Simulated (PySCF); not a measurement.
# ScN2H4Cl (SMILES [NH2][Sc]([NH2])[Cl]): B3LYP/6-31G(d) (density fitting with def2-universal-jkfit, spherical functions)

Aim: the vertical ionisation energy of ScN2H4Cl at B3LYP/6-31G* (density fitting with def2-universal-jkfit, spherical functions), from 2 runs. Input form: a Python script.

The calculation is run with PySCF 2.14.0.

2 further runs of the same task are left out: 2 set aside as unsound or not needed.

**1. The system as given**

ScN2H4Cl has 8 atoms, charge 0, and is taken as a singlet. SMILES: `[NH2][Sc]([NH2])[Cl]`. The shape is that of a PBE0-D4/def2-TZVP optimisation. This is one conformer, not always the lowest.

Bond lengths: N1–Sc2 1.968 Å, Sc2–N3 1.968 Å, Sc2–Cl4 2.330 Å, N1–H5 1.013 Å, N1–H6 1.013 Å, N3–H7 1.013 Å, N3–H8 1.013 Å. Angles: N1–Sc2–N3 116.5°, N1–Sc2–Cl4 121.8°, N3–Sc2–Cl4 121.8°, Sc2–N1–H5 126.1°, Sc2–N1–H6 126.4°, Sc2–N3–H7 126.1°, Sc2–N3–H8 126.4°, H5–N1–H6 107.4°, H7–N3–H8 107.4°.

**2. A single-point energy at B3LYP/6-31G(d) (density fitting with def2-universal-jkfit, spherical functions)**

Input file input.py:

```python
# [NH2][Sc]([NH2])[Cl]
from pyscf import gto, dft

mol = gto.M(
    atom=[
    ('N', (0.262000, 1.539800, -0.713500)),
    ('Sc', (0.557400, -0.111300, 0.316500)),
    ('N', (-0.906900, -1.426500, 0.304400)),
    ('Cl', (2.536400, -0.489100, 1.487600)),
    ('H', (0.913200, 2.309700, -0.807500)),
    ('H', (-0.566200, 1.776200, -1.246100)),
    ('H', (-0.911300, -2.320000, 0.781200)),
    ('H', (-1.792500, -1.335900, -0.178200)),
],
    basis='6-31g*',
    charge=0,
    spin=0,
    verbose=3,
    max_memory=1860,
)

calc0 = dft.RKS(mol, xc='b3lyp')
calc0 = calc0.density_fit(auxbasis='def2-universal-jkfit')
calc0.conv_tol = 1e-10
calc0.grids.level = 4
calc0.kernel()
if not calc0.converged:
    calc0 = calc0.newton().run(calc0.mo_coeff, calc0.mo_occ)

e_final = calc0.e_tot
print('Final energy', e_final)
```

Run with:

```
$ OMP_NUM_THREADS=1 python input.py
```

Standard output:

```text
converged SCF energy = -1332.92782327768
Final energy -1332.9278232776824
```

Wall time 17 s (1 thread of Arm Neoverse V1, shared host); peak memory 0.41 GiB.

**3. The doublet cation**

Input file job.py:

```python
from pyscf import gto, dft

mol = gto.Mole()
mol.atom = '''
N      0.495108     2.909800    -1.348320
Sc     1.053333    -0.210327     0.598098
N     -1.713793    -2.695694     0.575233
Cl     4.793101    -0.924265     2.811157
H      1.725698     4.364700    -1.525954
H     -1.069963     3.356532    -2.354788
H     -1.722107    -4.384165     1.476254
H     -3.387334    -2.524485    -0.336749
'''
mol.basis = '6-31g*'
mol.max_memory = 1860
mol.unit = 'bohr'
mol.charge = 1
mol.spin = 1
mol.verbose = 4
mol.build()

ks = dft.UKS(mol)
ks.xc = 'b3lyp'
ks = ks.density_fit(auxbasis='def2-universal-jkfit')
ks.conv_tol = 1e-10
ks.grids.level = 4
ks.kernel()
if not ks.converged:
    ks = ks.newton().run(ks.mo_coeff, ks.mo_occ)

e_tot = ks.e_tot
print(f'total energy: {e_tot:.8f} hartree')
```

Run with:

```
$ OMP_NUM_THREADS=1 python job.py
```

Standard output:

```text
PySCF version 2.14.0

[INPUT] num. atoms = 8
[INPUT] num. electrons = 55
[INPUT] charge = 1
[INPUT] spin (= nelec alpha-beta = 2S) = 1
[INPUT] symmetry False subgroup None
[INPUT] Mole.unit = bohr
[INPUT] Symbol           X                Y                Z      unit          X                Y                Z       unit  Magmom
[INPUT]  1 N      0.261999870544   1.539799848335  -0.713500217028 AA    0.495108000000   2.909800000000  -1.348320000000 Bohr   0.0
[INPUT]  2 Sc     0.557399819110  -0.111300255241   0.316499831497 AA    1.053333000000  -0.210327000000   0.598098000000 Bohr   0.0
[INPUT]  3 N     -0.906900199834  -1.426499832414   0.304400194569 AA   -1.713793000000  -2.695694000000   0.575233000000 Bohr   0.0
[INPUT]  4 Cl     2.536399818838  -0.489099974851   1.487600220718 AA    4.793101000000  -0.924265000000   2.811157000000 Bohr   0.0
[INPUT]  5 H      0.913200054530   2.309699772503  -0.807500081712 AA    1.725698000000   4.364700000000  -1.525954000000 Bohr   0.0
[INPUT]  6 H     -0.566200036128   1.776200242124  -1.246100146148 AA   -1.069963000000   3.356532000000  -2.354788000000 Bohr   0.0
[INPUT]  7 H     -0.911299779166  -2.320000206913   0.781199974329 AA   -1.722107000000  -4.384165000000   1.476254000000 Bohr   0.0
[INPUT]  8 H     -1.792499958574  -1.335899931309  -0.178199896600 AA   -3.387334000000  -2.524485000000  -0.336749000000 Bohr   0.0

nuclear repulsion = 245.762699759019
number of shells = 40
number of NR pGTOs = 218
number of NR cGTOs = 88
basis = 6-31g*
ecp = {}

******** <class 'pyscf.df.df_jk.DFUKS'> ********
method = DFUKS
initial guess = minao
damping factor = 0
level_shift factor = 0
DIIS = <class 'pyscf.scf.diis.CDIIS'>
diis_start_cycle = 1
diis_space = 8
diis_damp = 0
SCF conv_tol = 1e-10
SCF conv_tol_grad = None
SCF max_cycles = 50
direct_scf = False
number electrons alpha = 28  beta = 27
XC library pyscf.dft.libxc version 7.0.0
    S. Lehtola, C. Steigemann, M. J.T. Oliveira, and M. A.L. Marques.,  SoftwareX 7, 1–5 (2018)
XC functionals = b3lyp
    P. J. Stephens, F. J. Devlin, C. F. Chabalowski, and M. J. Frisch.,  J. Phys. Chem. 98, 11623 (1994)
radial grids:
    Treutler-Ahlrichs [JCP 102, 346 (1995); DOI:10.1063/1.469408] (M4) radial grids

becke partition: Becke, JCP 88, 2547 (1988); DOI:10.1063/1.454033
pruning grids: <function nwchem_prune>
grids dens level: 4
symmetrized grids: False
atomic radii adjust function: <function treutler_atomic_radii_adjust>
small_rho_cutoff = 0
Set gradient conv threshold to 1e-05
tot grids = 177656
******** <class 'pyscf.df.df.DF'> ********
auxbasis = def2-universal-jkfit
init E= -1332.81344274635
[... the frontier-level lines of each cycle are left out ...]


cycle= 1 E= -1331.89691083175  delta_E= 0.917  |g|= 1.17  |ddm|= 2.18
cycle= 2 E= -1331.59632552797  delta_E= 0.301  |g|= 1.23  |ddm|= 2.24
cycle= 3 E= -1332.43543359655  delta_E= -0.839  |g|= 0.533  |ddm|= 1.69
cycle= 4 E= -1332.47375307347  delta_E= -0.0383  |g|= 0.405  |ddm|= 0.998
cycle= 5 E= -1332.57787775624  delta_E= -0.104  |g|= 0.149  |ddm|= 0.747
cycle= 6 E= -1332.59548847726  delta_E= -0.0176  |g|= 0.0492  |ddm|= 0.204
cycle= 7 E= -1332.59534091932  delta_E= 0.000148  |g|= 0.0564  |ddm|= 0.087
cycle= 8 E= -1332.5969666171  delta_E= -0.00163  |g|= 0.0217  |ddm|= 0.0763
cycle= 9 E= -1332.59734833743  delta_E= -0.000382  |g|= 0.00507  |ddm|= 0.0362
cycle= 10 E= -1332.59738268416  delta_E= -3.43e-05  |g|= 0.00244  |ddm|= 0.0134
cycle= 11 E= -1332.59739338131  delta_E= -1.07e-05  |g|= 0.000791  |ddm|= 0.00998
cycle= 12 E= -1332.59739456521  delta_E= -1.18e-06  |g|= 0.000433  |ddm|= 0.00297
cycle= 13 E= -1332.59739494952  delta_E= -3.84e-07  |g|= 0.000141  |ddm|= 0.00209
cycle= 14 E= -1332.59739499111  delta_E= -4.16e-08  |g|= 5.18e-05  |ddm|= 0.000825
cycle= 15 E= -1332.5973949935  delta_E= -2.39e-09  |g|= 2.15e-05  |ddm|= 0.000127
cycle= 16 E= -1332.59739499431  delta_E= -8.08e-10  |g|= 8.03e-06  |ddm|= 0.000108
cycle= 17 E= -1332.59739499414  delta_E= 1.73e-10  |g|= 1.93e-05  |ddm|= 3.25e-05
cycle= 18 E= -1332.59739499435  delta_E= -2.14e-10  |g|= 2.1e-06  |ddm|= 2.16e-05
cycle= 19 E= -1332.59739499436  delta_E= -6.37e-12  |g|= 6.92e-07  |ddm|= 5.17e-06
Extra cycle  E= -1332.59739499435  delta_E= 4.09e-12  |g|= 1.02e-06  |ddm|= 2.2e-06
converged SCF energy = -1332.59739499435  <S^2> = 0.78155703  2S+1 = 2.0313119
total energy: -1332.59739499 hartree
```

Wall time 43 s (1 thread of Arm Neoverse V1, shared host); peak memory 0.43 GiB.

**4. Results**

Level: B3LYP/6-31G* (density fitting with def2-universal-jkfit, spherical functions).

| quantity | value |
| --- | --- |
| singlet ScN2H4Cl: total energy | -1332.92782 Eh |
| singlet ScN2H4Cl: dipole moment | 3.84 D |
| singlet ScN2H4Cl: HOMO energy | -6.77 eV |
| singlet ScN2H4Cl: LUMO energy | -1.83 eV |
| singlet ScN2H4Cl: HOMO–LUMO gap | 4.93 eV |
| doublet cation: total energy | -1332.59739 Eh |
| doublet cation: HOMO energy (highest over α and β) | -12.35 eV |
| doublet cation: LUMO energy (lowest over α and β) | -11.21 eV |
| doublet cation: ⟨S²⟩ | 0.782 |
| vertical ionisation energy (to the doublet cation) | 8.991 eV |

The vertical ionisation energy comes to 8.99 eV (868 kJ/mol). −ε(HOMO) before ionisation, 6.77 eV, is 2.23 eV below this ionisation energy. Mulliken charges (singlet ScN2H4Cl) run from -1.01 on N3 to +1.16 on Sc2.
